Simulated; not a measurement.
# CH₃NOSn: a spread of methods and bases, part 2 of 2

Gaussian basis; the settings change from run to run.

### 7 PBE-QIDH/STO-3G

Options: a grid of angular degree 11, the search for lower states set to off.

in.yaml reads:

```yaml
crystal:
  periodic: [false, false, false]
  atoms:
    - {symbol: O, position_ang: [-0.062905, -2.629107, 1.097473]}
    - {symbol: C, position_ang: [0.220289, -1.575172, 0.731188]}
    - {symbol: N, position_ang: [0.402427, -0.447840, 0.301976]}
    - {symbol: Sn, position_ang: [-1.267699, 1.025295, -0.847837]}
    - {symbol: H, position_ang: [1.292617, 0.022342, 0.375285]}
    - {symbol: H, position_ang: [-0.609657, 2.245364, 0.264167]}
    - {symbol: H, position_ang: [0.086129, 1.291119, -1.967952]}
basis:
  gaussian: {orbitals: STO-3G, final_grid: {core_spheres: 5, valence_spheres: 4, degree: 11}}
hamiltonian: {xc: {name: PBE-QIDH}}
scf: {lower_state_search: off}
```

On the command line:

```sh
dft run in.yaml --threads 2 --pin off --events-out ev --progress --plain --max-ram 4352MiB
```

The program printed:

```text
Functional definition: PBE-QIDH
  name "PBE-QIDH"
  cite "Brémond, Sancho-García, Pérez-Jiménez & Adamo, J. Chem. Phys. 141, 031101 (2014) doi:10.1063/1.4890314"
  cite "Perdew, Burke & Ernzerhof, Phys. Rev. Lett. 77, 3865 (1996) doi:10.1103/PhysRevLett.77.3865"
  parameter a = 3^(-1/3)
  parameter c = 1/3
  exchange = (1 - a)*pbe_x + a*exact_x
  correlation = (1 - c)*pbe_c + c*(mp2_os + mp2_ss)
these checks for a lower state are left out or cut short: stability, starts, cluster_reference, orbital_swaps, neighbouring_geometries, increment
615 factors; integrals over basis functions are off by at most 3.3e-5 eV
mean field evaluation 1: about -166853.4861 eV, gradient 2.9e1 eV
mean field evaluation 2: about -166853.5230 eV, gradient 2.9e1 eV
mean field evaluation 4: about -166855.9112 eV, gradient 5.4e0 eV
mean field evaluation 8: about -166855.9962 eV, gradient 2.2e-1 eV
mean field evaluation 16: about -166855.9968 eV, gradient 1.5e-5 eV
mean field -166855.99682270 eV, -6131.8447841774 hartree, gradient 2.2e-6 eV, S^2 0.000000; 0 other end points of the search recorded, 0 dependent functions left out
21 core orbitals not correlated: weight in the atoms' cores, before any rotation towards them, 1.000 or more for the frozen orbitals, at most 0.000 for the correlated occupied ones
reference -166855.99683144 eV, -6131.8447844986 hartree; 16, 16 occupied and 8, 8 virtual orbitals, 615 factors
second order -7.55298039 eV of doubles, -0.00000000 eV of singles
Total energy: -166858.51449157 eV, -6131.9373068019 hartree
Checks for a lower state left out: stability, starts, cluster_reference, orbital_swaps, neighbouring_geometries, increment
```

It took 0.35 s on 2 threads of Arm Neoverse V2, shared host.

### 8 LC-wPBE/STO-3G

Options: charge +1, multiplicity 2, atoms shaken by 0.03 Å.

in.yaml reads:

```yaml
crystal:
  periodic: [false, false, false]
  atoms:
    - {symbol: O, position_ang: [-0.061452, -2.712930, 1.117427]}
    - {symbol: C, position_ang: [0.211869, -1.522347, 0.709053]}
    - {symbol: N, position_ang: [0.382924, -0.451682, 0.278714]}
    - {symbol: Sn, position_ang: [-1.235703, 1.055174, -0.761979]}
    - {symbol: H, position_ang: [1.332068, 0.057294, 0.359654]}
    - {symbol: H, position_ang: [-0.619231, 2.243060, 0.268713]}
    - {symbol: H, position_ang: [0.064502, 1.336593, -2.024490]}
basis:
  gaussian: {orbitals: STO-3G}
total_charge: 1
magnetization: {spin_polarized: true, initial_magnetization: 1}
hamiltonian: {xc: {name: LC-wPBE}}
output: {forces: true}
```

The command is unchanged.

The program printed:

```text
Functional definition: LC-wPBE
  name "LC-wPBE"
  cite "Vydrov & Scuseria, J. Chem. Phys. 125, 234109 (2006) doi:10.1063/1.2409292"
  cite "Heyd & Scuseria, J. Chem. Phys. 120, 7274 (2004) doi:10.1063/1.1668634"
  cite "Ernzerhof & Perdew, J. Chem. Phys. 109, 3313 (1998) doi:10.1063/1.476928"
  cite "Perdew, Burke & Ernzerhof, Phys. Rev. Lett. 77, 3865 (1996) doi:10.1103/PhysRevLett.77.3865"
  parent pbe
  parameter omega = 0.4/bohr
  exchange = pbe_x_sr(omega) + exact_x_lr(omega)
  correlation = pbe_c
615 factors; integrals over basis functions are off by at most 3.4e-5 eV
163 factors; integrals over basis functions are off by at most 8.0e-6 eV
mean field evaluation 1: about -166853.1939 eV, gradient 2.7e1 eV
mean field evaluation 2: about -166845.1568 eV, gradient 5.5e1 eV
mean field evaluation 4: about -166858.6435 eV, gradient 2.4e0 eV
mean field evaluation 8: about -166858.5815 eV, gradient 8.3e-2 eV
mean field evaluation 16: about -166858.5817 eV, gradient 5.9e-4 eV
mean field -166858.58170032 eV, -6131.9397766779 hartree, gradient 7.5e-5 eV, S^2 0.750844; 0 other end points of the search recorded, 0 dependent functions left out
the calculation of the forces begins
reference -166858.58170032 eV, -6131.9397766780 hartree; 37, 36 occupied and 8, 9 virtual orbitals, 615 factors
Total energy: -166858.58170032 eV, -6131.9397766780 hartree
Atom 0 at    -0.061452    -2.712930     1.117427 Å, force     1.437551     6.624687    -2.218438 eV/Å
Atom 1 at     0.211869    -1.522347     0.709053 Å, force    -3.188648   -18.344862     6.828752 eV/Å
Atom 2 at     0.382924    -0.451682     0.278714 Å, force     1.656562    13.305362    -5.143666 eV/Å
Atom 3 at    -1.235703     1.055174    -0.761979 Å, force     4.670005     0.503835    -0.412913 eV/Å
Atom 4 at     1.332068     0.057294     0.359654 Å, force    -1.193180    -0.727581    -0.107141 eV/Å
Atom 5 at    -0.619231     2.243060     0.268713 Å, force    -1.105461    -0.615728    -0.121367 eV/Å
Atom 6 at     0.064502     1.336593    -2.024490 Å, force    -2.276829    -0.745713     1.174772 eV/Å
Dipole moment:     0.124111     0.031640     0.048747 e Å
```

It took 1.8 s on 2 threads of Arm Neoverse V2, shared host.

Largest force 19.833 eV/Å, ⟨S²⟩ 0.751.

### 9 revPBE0/def2-TZVPD

Options: charge -1, multiplicity 2, a grid of angular degree 47.

in.yaml reads:

```yaml
crystal:
  periodic: [false, false, false]
  atoms:
    - {symbol: O, position_ang: [-0.062905, -2.629107, 1.097473]}
    - {symbol: C, position_ang: [0.220289, -1.575172, 0.731188]}
    - {symbol: N, position_ang: [0.402427, -0.447840, 0.301976]}
    - {symbol: Sn, position_ang: [-1.267699, 1.025295, -0.847837]}
    - {symbol: H, position_ang: [1.292617, 0.022342, 0.375285]}
    - {symbol: H, position_ang: [-0.609657, 2.245364, 0.264167]}
    - {symbol: H, position_ang: [0.086129, 1.291119, -1.967952]}
basis:
  gaussian: {orbitals: def2-TZVPD, final_grid: {core_spheres: 20, valence_spheres: 16, degree: 47}}
total_charge: -1
magnetization: {spin_polarized: true, initial_magnetization: 1}
hamiltonian: {xc: {name: revPBE0}}
output: {forces: true}
```

Launched as before.

The program printed:

```text
Functional definition: revPBE0
  name "revPBE0"
  cite "Zhang & Yang, Phys. Rev. Lett. 80, 890 (1998) doi:10.1103/PhysRevLett.80.890"
  cite "Adamo & Barone, J. Chem. Phys. 110, 6158 (1999) doi:10.1063/1.478522"
  cite "Perdew, Burke & Ernzerhof, Phys. Rev. Lett. 77, 3865 (1996) doi:10.1103/PhysRevLett.77.3865"
  parameter a = 0.25
  parameter kappa = 1.245
  parameter beta = 0.06672455060314922
  exchange = (1 - a)*pbe_x(kappa = kappa, mu = beta*pi^2/3) + a*exact_x
  correlation = pbe_c(beta = beta)
1178 factors; their error is unknown
mean field evaluation 1: about -10451.2473 eV, gradient 2.4e1 eV
mean field evaluation 2: about -10443.9991 eV, gradient 4.7e1 eV
mean field evaluation 4: about -10454.3803 eV, gradient 5.2e0 eV
mean field evaluation 8: about -10454.4837 eV, gradient 2.4e-1 eV
mean field evaluation 16: about -10454.5791 eV, gradient 3.1e-3 eV
mean field evaluation 32: about -10454.0004 eV, gradient 1.3e0 eV
mean field -10454.57911520 eV, -384.1986961152 hartree, gradient 3.5e-5 eV, S^2 0.758051; 3 other end points of the search recorded, 0 dependent functions left out
the calculation of the forces begins
reference -10454.57916353 eV, -384.1986978914 hartree; 24, 23 occupied and 173, 174 virtual orbitals, 1178 factors
Total energy: -10454.57916353 eV, -384.1986978914 hartree
Atom 0 at    -0.062905    -2.629107     1.097473 Å, force    -1.777675    -2.436253     0.498885 eV/Å
Atom 1 at     0.220289    -1.575172     0.731188 Å, force     2.902242     1.695918     0.168008 eV/Å
Atom 2 at     0.402427    -0.447840     0.301976 Å, force    -0.220526     0.268610    -0.184496 eV/Å
Atom 3 at    -1.267699     1.025295    -0.847837 Å, force    -0.841580     0.435991    -0.448726 eV/Å
Atom 4 at     1.292617     0.022342     0.375285 Å, force    -0.363900    -0.135086    -0.054414 eV/Å
Atom 5 at    -0.609657     2.245364     0.264167 Å, force     0.092413     0.165312     0.197081 eV/Å
Atom 6 at     0.086129     1.291119    -1.967952 Å, force     0.209027     0.005508    -0.176339 eV/Å
Dipole moment:     0.395690    -0.292136     0.247215 e Å
```

It took 15 s on 2 threads of Arm Neoverse V2, shared host; peak memory 0.59 GiB.

Largest force 3.366 eV/Å, ⟨S²⟩ 0.758.

### 10 B3LYP5/def2-mTZVP

This run has a grid of angular degree 23, a point charge of 1.00 e beside it, high accuracy.

Changes to in.yaml since step 9:

```diff
@@ -11,6 +11,5 @@
 basis:
-  gaussian: {orbitals: def2-TZVPD, final_grid: {core_spheres: 20, valence_spheres: 16, degree: 47}}
-total_charge: -1
-magnetization: {spin_polarized: true, initial_magnetization: 1}
-hamiltonian: {xc: {name: revPBE0}}
+  gaussian: {orbitals: def2-mTZVP, final_grid: {core_spheres: 8, valence_spheres: 7, degree: 23}, point_charges: [{charge: 1.00, position_ang: [4.132, 0.685, -0.787]}]}
+hamiltonian: {xc: {name: B3LYP5}}
+accuracy: high
 output: {forces: true}
```

The command is unchanged.

The program printed:

```text
Functional definition: B3LYP5
  name "B3LYP5"
  cite "Stephens, Devlin, Chabalowski & Frisch, J. Phys. Chem. 98, 11623 (1994) doi:10.1021/j100096a001"
  cite "Becke, Phys. Rev. A 38, 3098 (1988) doi:10.1103/PhysRevA.38.3098"
  cite "Lee, Yang & Parr, Phys. Rev. B 37, 785 (1988) doi:10.1103/PhysRevB.37.785"
  cite "Vosko, Wilk & Nusair, Can. J. Phys. 58, 1200 (1980) doi:10.1139/p80-159"
  parameter a0 = 0.2
  parameter ax = 0.72
  parameter ac = 0.81
  exchange = (1 - a0 - ax)*slater_x + ax*b88_x + a0*exact_x
  correlation = (1 - ac)*vwn5_c + ac*lyp_c
2160 factors; integrals over basis functions are off by at most 7.8e-9 eV
mean field evaluation 1: about -10446.0368 eV, gradient 5.8e1 eV
mean field evaluation 2: about -10438.3168 eV, gradient 8.3e1 eV
mean field evaluation 4: about -10451.9139 eV, gradient 8.8e0 eV
mean field evaluation 8: about -10452.1931 eV, gradient 8.1e-1 eV
mean field evaluation 16: about -10452.1945 eV, gradient 1.4e-4 eV
mean field -10452.19450508 eV, -384.1110633096 hartree, gradient 6.5e-8 eV, S^2 0.000000; 0 other end points of the search recorded, 0 dependent functions left out
the calculation of the forces begins
reference -10452.19454462 eV, -384.1110647628 hartree; 23, 23 occupied and 84, 84 virtual orbitals, 2160 factors
Total energy: -10452.19454462 eV, -384.1110647628 hartree
Atom 0 at    -0.062905    -2.629107     1.097473 Å, force    -0.085300    -0.347112     0.110305 eV/Å
Atom 1 at     0.220289    -1.575172     0.731188 Å, force    -0.079932    -0.451372     0.259276 eV/Å
Atom 2 at     0.402427    -0.447840     0.301976 Å, force     0.378588     0.480591    -0.292064 eV/Å
Atom 3 at    -1.267699     1.025295    -0.847837 Å, force    -0.635416     0.039616    -0.078397 eV/Å
Atom 4 at     1.292617     0.022342     0.375285 Å, force    -0.283256     0.007959     0.215326 eV/Å
Atom 5 at    -0.609657     2.245364     0.264167 Å, force     0.176990     0.117982     0.108765 eV/Å
Atom 6 at     0.086129     1.291119    -1.967952 Å, force     0.451714     0.019152    -0.144259 eV/Å
Dipole moment:     0.088424    -0.368428     0.311896 e Å
```

Wall time 3.7 s (2 threads of Arm Neoverse V2, shared host).

Largest force 0.678 eV/Å, dipole 2.36 D.

### 11 All runs side by side

```
             level  charge  multiplicity               geometry  functions  energy (eV)    time
  PBE/x2c-TZVPPall       0             1                 shaken        195  -172680.996   2.2 s
     B3LYP5/STO-3G       0             1                relaxed         45  -166875.226  0.45 s
  B97/x2c-TZVPPall       0             1                 scaled        195  -172696.492   6.5 s
r2SCAN50/def2-SVPD       0             1                relaxed        119   -10449.176   4.2 s
  B97/x2c-TZVPPall       0             1                relaxed        195  -172696.861    32 s
   PBE-QIDH/STO-3G       0             1                relaxed         45  -166858.514  0.35 s
    LC-wPBE/STO-3G       1             2                 shaken         45  -166858.582   1.8 s
revPBE0/def2-TZVPD      -1             2                relaxed        197   -10454.579    15 s
 B3LYP5/def2-mTZVP       0             1  relaxed, point charge        107   -10452.195   3.7 s
```

### 12 Outcome

The summary covers parts 1 to 2.

```
                                         quantity                    value
                                             runs                        9
                                         quickest  PBE-QIDH/STO-3G, 0.35 s
                                          slowest   B97/x2c-TZVPPall, 32 s
spread of total energies, same state and geometry              162247.7 eV
```

**Reading.** Run time spans a factor of 90, from PBE-QIDH/STO-3G to B97/x2c-TZVPPall. The jobs differ in tasks and options as well as level. The totals spread over 162248 eV; they can't be compared across methods or bases. Some of these runs are scalar-relativistic and others not, which shifts the totals of all-electron atoms past neon by eV; core potentials, where a basis has them, take the core out of the total altogether. At the PBE0-D4/def2-TZVP geometry and in the same state, runs without warnings or point charges leave forces up to 1.35 eV/Å (r2SCAN50/def2-SVPD), against 12.5 eV/Å where the atoms were moved.
